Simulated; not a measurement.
**La3In: electron–phonon coupling**

Aim: for La3In, find the equilibrium cell, relax to small forces and stress and compute electron–phonon coupling and what follows from it.

The COD entry's cell or inner coordinates are ideal or old and differ from later refinements, so a difference from it is no clean test against experiment.

Program: an electronic-structure code. Level of theory: DFT PBE, scalar-relativistic, plane waves, PAW. These are calculated values, not measurements.

**What was measured.**

From “Interstitial anionic electrons involved superconductivity and T-linear resistivity behavior in electride La3In”, 2024, arxiv:2410.10443, for a powder of La3In: lattice constant a 5.0785 ± 0.0003 Å.

How close the calculation comes is told below.

## Step 1: The structure to begin with

The structure is cubic, space group Pm-3m (No. 221). Conventional cell: a = 5.110 Å, b = 5.110 Å, c = 5.110 Å, α = 90.00°, β = 90.00°, γ = 90.00°. La (site symmetry 4/mmm) is surrounded by 8 La at 3.61 Å and 4 In at 3.61 Å. In (site symmetry m-3m) is surrounded by 12 La at 3.61 Å.

Coordinates:

```
La In
1.0
     5.11000    0.00000    0.00000
     0.00000    5.11000    0.00000
     0.00000    0.00000    5.11000
La In
3 1
Direct
  0.00000 0.50000 0.50000
  0.50000 0.00000 0.50000
  0.50000 0.50000 0.00000
  0.00000 0.00000 0.00000
```

Source of the structure: the Crystallography Open Database.

## Step 2: A first look at the start

File input.yaml:

```yaml
crystal:
  lattice:
    - [5.11, 0.0, 0.0]
    - [0.0, 5.11, 0.0]
    - [0.0, 0.0, 5.11]
  atoms:
    - { symbol: La, position: [0.0, 0.5, 0.5] }
    - { symbol: La, position: [0.5, 0.0, 0.5] }
    - { symbol: La, position: [0.5, 0.5, 0.0] }
    - { symbol: In, position: [0.0, 0.0, 0.0] }
basis:
  ecutwfc: 420
kpoints:
  mp_grid: { grid: [4, 4, 4] }
hamiltonian:
  xc: pbe
scf:
  occupations: { method: gaussian, width: 0.1 }
output:
  forces: true
  stress: true
  eigenvalues: true
```

On the command line:

```sh
$ dft run input.yaml --threads 8 --pin off --max-ram 22528MiB --backend cpu --events-out ev --progress --plain --runs-dir out
```

Standard output, shortened:

```text
[...]
SCF converged after 6 iterations
Free energy (F): -24349.300211 eV
[...]
E sigma→0 (E₀):  -24349.275818 eV
Entropy (-TS):   -0.048786 eV (-12.196 meV/atom)
Fermi energy:    11.122003 eV
[...]
--- Forces (eV/Å), atoms counted from 1 ---
  atom   1  La     0.00000000    -0.00000000     0.00000000
  atom   2  La     0.00000000    -0.00000000     0.00000000
  atom   3  La     0.00000000     0.00000000    -0.00000000
  atom   4  In    -0.00000000     0.00000000     0.00000000
[...]
--- Stress (GPa, compression-positive) ---
       -0.764712       0.000000      -0.000000
        0.000000      -0.764712       0.000000
        0.000000       0.000000      -0.764712
  P = ⅓ Tr σ = -0.7647 GPa (-7.647 kbar)
--- Band table (eV; the first three rows and the last of 10) ---
[...]
```

Wall time 1.5 s (8 threads of Intel Xeon Platinum 8488C (Sapphire Rapids), shared host); peak memory 0.63 GiB.

Read-out: pressure -0.8 GPa, largest force 0.00 eV/Å, gap on this mesh none (metal). The gap decides the next run's mesh: 8×8×8 points.

## Step 3: The relaxation

Edit input.yaml of step 2 so:

```diff
@@ -13,3 +13,3 @@
 kpoints:
-  mp_grid: { grid: [4, 4, 4] }
+  mp_grid: { grid: [8, 8, 8] }
 hamiltonian:
@@ -22 +22,10 @@
   eigenvalues: true
+  write_density: true
+  write_potential: true
+  elf: true
+  volumetric_format: npy
+relax:
+  adjacent_minimum: "off"
+  f_tol: 0.005
+  max_steps: 80
+  cell: { stress_tol: 0.05 }
```

On the command line:

```sh
$ dft run input.yaml --threads 8 --pin off --max-ram 22528MiB --backend cpu --events-out ev --progress --plain --runs-dir out
```

Standard output, shortened:

```text
Warning: RAYON_NUM_THREADS=8 ignored (pool sized by the plan → 8); use --threads N
[...]
Pseudopotentials: kind: paw
Pseudopotential: La, paw, valence charge 11, recommended cutoff 420 eV (normal), La.paw
Pseudopotential: In, paw, valence charge 13, recommended cutoff 420 eV (normal), In.paw
Functional definition: PBE
[...]
Crystal: 4 atoms, lattice volume = 133.433 Å³
Basis set: ecut = 420 eV, 2553 PW (Γ), exchange–correlation on 72×72×72 points (8 copies of the dense FFT grid, shifted against one another)
Bands: 28, of which v1, the nominal top of the filled ones, is band 23 counted from 1 (22 counted from 0)
Symmetry: 48 space group operations
Space group: Pm-3m (ITA 221), of the structure as read, at distance tolerance 5.1e-5 Å
k-points: 35 of 512
[...]
SCF iter   1: F=—  HF=-24349.359385 eV  |F-HF|=—  |Δ(HF+E_count)|=         —  Δρ=4.16e-3  dr2=5.50e-2  ethr=1.77e-3  ⟨swp⟩=5.5  Hψ=4259  notcnv=0
[...]
  atom   4  In    -0.00000000    -0.00000000     0.00000000
[...]
--- Stress (GPa, compression-positive) ---
        0.008032       0.000000       0.000000
        0.000000       0.008032      -0.000000
        0.000000      -0.000000       0.008032
  P = ⅓ Tr σ = 0.0080 GPa (0.080 kbar)
--- Band table (eV; the first three rows and the last of 35) ---
[...]
--- Relaxed structure (2 steps of the walk, 2 accepted, 1 SCFs on fresh bases) ---
  F+E_penalty+E_count = -24349.35145288 eV   max|allowed force component| = 1.424e-30 eV/Å   (the final SCF, on the basis selected at the relaxed cell)
  cell:  # Å, volume = 130.8675 Å³
    - [5.077040604101742, 2.7685242950566515e-34, -6.419766481290786e-35]
    - [2.7685242950566515e-34, 5.077040604101742, 0.0]
    - [-6.419766481290786e-35, 0.0, 5.077040604101742]
  atoms:
    - { symbol: La, position: [2.3555894623131566e-36, 0.5, 0.5] }
    - { symbol: La, position: [0.5, 1.5949303651078613e-36, 0.5] }
    - { symbol: La, position: [0.5, 0.5, 2.1102155599888688e-36] }
    - { symbol: In, position: [2.3555894623131553e-36, -3.925982437188592e-37, -1.4231686334808646e-36] }
```

Wall time 3.5 s (8 threads of Intel Xeon Platinum 8488C (Sapphire Rapids), shared host); peak memory 0.73 GiB.

Step by step:

| step | energy from step 1 (eV/cell) | largest force component (eV/Å) | pressure (GPa) | volume (Å³) |
| --- | --- | --- | --- | --- |
| 1 | 0.0000 | 0.0000 | -0.70 | 133.43 |
| 2 | -0.0058 | 0.0000 | 0.01 | 130.87 |
| 3 | -0.0057 | 0.0000 | 0.01 | 130.87 |

Step 1 is the start. Step 3 repeats the geometry before it on a plane-wave basis chosen anew for that cell, so its energy need not be comparable with the rows above.

|  | before | after | change |
| --- | --- | --- | --- |
| a (Å) | 5.110 | 5.077 | -0.6 % |
| b (Å) | 5.110 | 5.077 | -0.6 % |
| c (Å) | 5.110 | 5.077 | -0.6 % |
| volume (Å³/atom) | 33.36 | 32.72 | -1.9 % |
| shortest distance (Å) | 3.613 | 3.590 | -0.6 % |
| space group (0.01 Å) | Pm-3m | Pm-3m | same |

Forces and stress were held to the start's 48 operations: a distortion of lower symmetry was not tested.

Density in a lattice plane of the grid's cell (edges 5.08 and 5.08 Å, at 0.000 of the third edge), which holds La and In.

Ten even steps from ' ' (0.07 e/Å³) to '@' (13.00 e/Å³):
```
##**--..                                  ..--**
----..                                      ..--
....                                          ..
                                                
                                                
                                                
                        ..                      
                    ..........                  
                  ..............                
                  ......  ......                
                  ..............                
                    ..........                  
                        ..                      
                                                
                                                
                                                
....                                          ..
----..                                      ..--
##**--..                                  ..--**
@@%%==::                                  ::==%%
```
Columns run along the first of these edges and rows up along the second, over one cell in 24 and 20 even steps from the bottom left corner. Atoms in the plane (fractional): La at (0.50, 0.50), In at (0.00, 1.00).

ELF in the same plane.

Values, 12 rows by 12 columns:
```
0.03 0.13 0.27 0.34 0.45 0.37 0.31 0.37 0.45 0.34 0.27 0.13
0.26 0.27 0.28 0.38 0.27 0.14 0.11 0.14 0.27 0.38 0.28 0.27
0.31 0.34 0.38 0.24 0.16 0.28 0.37 0.28 0.16 0.24 0.38 0.34
0.49 0.45 0.27 0.16 0.48 0.78 0.82 0.78 0.48 0.16 0.27 0.45
0.47 0.37 0.14 0.28 0.78 0.72 0.39 0.72 0.78 0.28 0.14 0.37
0.43 0.31 0.11 0.37 0.82 0.39 0.03 0.39 0.82 0.37 0.11 0.31
0.47 0.37 0.14 0.28 0.78 0.72 0.39 0.72 0.78 0.28 0.14 0.37
0.49 0.45 0.27 0.16 0.48 0.78 0.82 0.78 0.48 0.16 0.27 0.45
0.31 0.34 0.38 0.24 0.16 0.28 0.37 0.28 0.16 0.24 0.38 0.34
0.26 0.27 0.28 0.38 0.27 0.14 0.11 0.14 0.27 0.38 0.28 0.27
0.03 0.13 0.27 0.34 0.45 0.37 0.31 0.37 0.45 0.34 0.27 0.13
0.00 0.03 0.26 0.31 0.49 0.47 0.43 0.47 0.49 0.31 0.26 0.03
```
Columns run along the first of these edges and rows up along the second, over one cell in 12 and 12 even steps from the bottom left corner. Atoms in the plane (fractional): La at (0.50, 0.50), In at (0.00, 1.00).

Both are smooth fields of the valence electrons: close to the nuclei they are not physical.

Maxima of ELF outside the ion cores: 0.64 between the atoms, 2.5 Å from La; 0.48 beside In, off the lines to its neighbours, 1.7 Å from In.

## Step 4: Relaxing to 0.001 eV/Å, with the smearing for a metal

The response runs start from a cell at rest, found with their own mesh and filling of the bands.

File input.yaml:

```yaml
crystal:
  lattice:
    - [5.0770406041, 0.0, 0.0]
    - [0.0, 5.0770406041, 0.0]
    - [0.0, 0.0, 5.0770406041]
  atoms:
    - { symbol: La, position: [0.0, 0.5, 0.5] }
    - { symbol: La, position: [0.5, 0.0, 0.5] }
    - { symbol: La, position: [0.5, 0.5, 0.0] }
    - { symbol: In, position: [0.0, 0.0, 0.0] }
basis:
  ecutwfc: 420
kpoints:
  mp_grid: { grid: [8, 8, 8] }
hamiltonian:
  xc: pbe
scf:
  occupations: { method: fermi_dirac, width: 0.15 }
output:
  forces: true
  stress: true
  eigenvalues: true
relax:
  adjacent_minimum: "off"
  f_tol: 0.001
  max_steps: 60
  cell: { stress_tol: 0.01 }
```

On the command line:

```sh
$ dft run input.yaml --threads 8 --pin off --max-ram 22528MiB --backend cpu --events-out ev --progress --plain --runs-dir out
```

Standard output, shortened:

```text
Warning: RAYON_NUM_THREADS=8 ignored (pool sized by the plan → 8); use --threads N
band count auto-derived: 29 (N_el = 46.0; filled up to band 23; 28 by the electrons, moments and atoms)
[...]
[... 4 set-up lines as earlier in the session ...]
[...]
Crystal: 4 atoms, lattice volume = 130.868 Å³
Basis set: ecut = 420 eV, 2517 PW (Γ), exchange–correlation on 72×72×72 points (8 copies of the dense FFT grid, shifted against one another)
Bands: 29, of which v1, the nominal top of the filled ones, is band 23 counted from 1 (22 counted from 0)
[... 2 set-up lines as earlier in the session ...]
k-points: 35 of 512
[...]
  atom   3  La     0.00000000     0.00000000     0.00000000
  atom   4  In    -0.00000000     0.00000000    -0.00000000
[...]
--- Stress (GPa, compression-positive) ---
       -0.007805       0.000000       0.000000
        0.000000      -0.007805       0.000000
        0.000000       0.000000      -0.007805
  P = ⅓ Tr σ = -0.0078 GPa (-0.078 kbar)
--- Band table (eV; the first three rows and the last of 35) ---
[...]
--- Relaxed structure (2 steps of the walk, 2 accepted, 1 SCFs on fresh bases) ---
  F+E_penalty+E_count = -24349.54777645 eV   max|allowed force component| = 8.324e-30 eV/Å   (the final SCF, on the basis selected at the relaxed cell)
  cell:  # Å, volume = 131.7503 Å³
    - [5.088430662777707, 0.0, 0.0]
    - [0.0, 5.088430662777707, 0.0]
    - [0.0, 0.0, 5.088430662777707]
  atoms:
    - { symbol: La, position: [-1.4620436535406261e-35, 0.5, 0.5] }
    - { symbol: La, position: [0.5, 5.532057067451017e-36, 0.5] }
    - { symbol: La, position: [0.5, 0.5, -1.5805877335574336e-36] }
    - { symbol: In, position: [1.0668967201512677e-35, 3.951469333893584e-36, -1.5805877335574336e-36] }
```

Run time: 3.7 s. Hardware: 8 threads of Intel Xeon Platinum 8488C (Sapphire Rapids), shared host; peak memory 0.7 GiB.

Relaxation path:

| step | E - E(step 1) (eV/cell) | largest force component (eV/Å) | pressure (GPa) | volume (Å³) |
| --- | --- | --- | --- | --- |
| 1 | 0.0000 | 0.0000 | 0.25 | 130.87 |
| 2 | -0.0006 | 0.0000 | -0.01 | 131.75 |
| 3 | -0.0007 | 0.0000 | -0.01 | 131.75 |

Step 1 is the start. Step 3 repeats the geometry before it on a plane-wave basis chosen anew for that cell, so its energy need not be comparable with the rows above.

|  | before | after | change |
| --- | --- | --- | --- |
| a (Å) | 5.077 | 5.088 | +0.2 % |
| b (Å) | 5.077 | 5.088 | +0.2 % |
| c (Å) | 5.077 | 5.088 | +0.2 % |
| volume (Å³/atom) | 32.72 | 32.94 | +0.7 % |
| shortest distance (Å) | 3.590 | 3.598 | +0.2 % |
| space group (0.01 Å) | Pm-3m | Pm-3m | same |

The run keeps the 48 symmetry operations of the start, so it could not have lowered the symmetry.

[end of part 1 of 2]
